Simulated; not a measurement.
Debugging a relaxation followed by a look at the electronic structure of InSe2, space group P4/nmm (the DFT code, driven from Python).

The script, `pipeline.py`:
```python
'''Relax InSe2, then bands and states at the relaxed cell.'''

import dft as az
import numpy as np


def count_gap(report):
    # lowest empty less highest filled band, counting bands; zero where they overlap
    return max(report.get('gap_by_band_count_ev') or 0.0, 0.0)


def setup_for(crystal, spacing):
    return (
        crystal.calculation()
        .functional('pbe')
        .occupations(az.OccupationsMethod.FIXED)
        .kpoints(spacing=spacing)
    )

lattice = az.Lattice.of(
    (3.894893, 0.0, 0.0),
    (0.0, 3.894893, 0.0),
    (0.0, 0.0, 9.626231),
)
sites = [
    ('In', (0.0, 0.5, 0.706468)),
    ('In', (0.5, 0.0, 0.293532)),
    ('Se', (0.0, 0.5, 0.366212)),
    ('Se', (0.5, 0.0, 0.633788)),
    ('Se', (0.0, 0.0, 0.0)),
    ('Se', (0.5, 0.5, 0.0)),
]
system = az.Crystal(lattice=lattice)
for symbol, position in sites:
    system = system.atom(symbol, position)

relaxed = setup_for(system, 0.4).relax(cell=True, force_tolerance=0.01, max_steps=40).checkpoint(write='relax.run', compress=False).run()
cell = np.asarray(relaxed.lattice.cell_ang)
print('relaxed edges (A):', np.linalg.norm(cell, axis=1).round(4), ' volume:', round(abs(np.linalg.det(cell)), 3), 'A^3')
for site in relaxed.lattice.sites:
    print(' ', site.symbol, np.round(site.position_frac, 4) + 0.0)

final = az.Crystal.from_checkpoint('relax.run')
result = setup_for(final, 0.3).functional('pbesol').stress().band_table().density_of_states(energy_step=0.05).run()
data = result.report
dos = result.density_of_states()
print(f'pressure at the relaxed cell {np.trace(data["stress_gpa"]) / 3:.3f} GPa, gap by band count {count_gap(data):.3f} eV')
if count_gap(data) == 0:
    print('states/eV at the Fermi level:', round(float(np.interp(dos.fermi_ev, dos.energies_ev, dos.spin_summed_g_bin_mean_per_ev)), 3))
```

Running `python pipeline.py` prints:
```text
DeckWarning: basis.ecutwfc = 420 eV, auto-derived from the records' recommended cutoffs: set by In (normal level)
RunWarning: iter 1: σ=0 fill of 45 bands saw a band overlap (occupied 9.8955 eV > unoccupied 8.2172 eV) — on an unconverged iterate often a transient of an unconverged empty band; one that stands at the close is told there (band_overlap_at_count); if the run fails to converge, the spectrum is likely genuinely metallic at σ=0 — use a smearing of finite width or the tetrahedron method (which not every kind of run takes: see the entry of scf.occupations.method in the input reference), with at [...]
RunWarning: the bands overlap at the fill by count (45 filled at each k-point of a channel): the highest filled level, 9.343086 eV at k-index 3, stands 1.3826 eV over the lowest empty one, 7.960521 eV at k-index 11, so that a fill of the lowest levels lies lower and no gap is reported. A metal, or a carrier in a host's bands, wants a smearing of finite width or the tetrahedron method (`scf.occupations.method`). A defect's level that its images broaden is meant whole, and this fill is then the [...]
relaxed edges (A): [3.9668 3.9668 9.5266]  volume: 149.908 A^3
  In [0.     0.5    0.6794]
  In [0.5    0.     0.3206]
  Se [0.     0.5    0.3692]
  Se [0.5    0.     0.6308]
  Se [0. 0. 0.]
  Se [0.5 0.5 0. ]
DeckWarning: crystal.checkpoint: the structure is that of relax.run, a `relax` run, at its step 6: its result, under pbe at a charge of 0 e; 6 atoms read, 0 with a starting moment [...]
RunWarning: a fill by count may have filled part of one level: at k-index 18 the highest filled band, 7.580826 eV, and the lowest empty band, 7.580826 eV, stand 1.776e-15 eV apart, within the solve's uncertainty, 3.162e-4 eV. If they are one level, whatever splits it, however little, can move the result. A smearing (`scf.occupations.method` with a `width`) well over the split that the run's distortions make, where the deck can take one, can fill the level evenly. On an open shell (a free atom, [...]
pressure at the relaxed cell -3.229 GPa, gap by band count 0.000 eV
states/eV at the Fermi level: 2.797
```
(Warnings from the package without file and line, shortened, repeats left out.)

The script ran to its end, but the result can't be trusted. Why?

The fault: fixed occupations, though the bands overlap at this level of theory. The correction:

```diff
--- before
+++ after
@@ -15,3 +15,3 @@
         .functional('pbe')
-        .occupations(az.OccupationsMethod.FIXED)
+        .occupations('fermi_dirac', width=0.1)
         .kpoints(spacing=spacing)
```

With that change:

Output of `python pipeline.py`:
```text
DeckWarning: basis.ecutwfc = 420 eV, auto-derived from the records' recommended cutoffs: set by In (normal level)
relaxed edges (A): [3.8857 3.8857 9.6329]  volume: 145.446 A^3
  In [0.     0.5    0.7062]
  In [0.5    0.     0.2938]
  Se [0.     0.5    0.3687]
  Se [0.5    0.     0.6313]
  Se [0. 0. 0.]
  Se [0.5 0.5 0. ]
DeckWarning: crystal.checkpoint: the structure is that of relax.run, a `relax` run, at its step 4: its result, under pbe at a charge of 0 e; 6 atoms read, 0 with a starting moment [...]
pressure at the relaxed cell -3.143 GPa, gap by band count 0.000 eV
states/eV at the Fermi level: 2.659
```
(Warnings from the package without file and line, shortened.)

What to keep in mind:
- For a metal this k-point mesh is coarse: on a finer one energies can move by several to tens of meV an atom and pressures by half a GPa or more, differences at one mesh by less.
- The zero of the levels is a convention of the potentials, so an absolute Fermi energy is no work function.
- A gap by band count of zero or less means overlapping bands, a metal.
- The structure comes from a database of computed cells and needn't be a stable or known phase.
- Gaps and levels are Kohn-Sham values on a finite set of k-points, without spin-orbit coupling.
- Where the second run takes another functional or mesh than the relaxation, its pressure isn't zero; pressure is positive in compression.
- The computed bands are complete only to about 4.8 eV above the Fermi level; beyond that the density of states is undercounted.
- Timing: 36 s on 1 thread of Arm Neoverse V2, with other jobs on the host, peak memory 0.53 GiB.
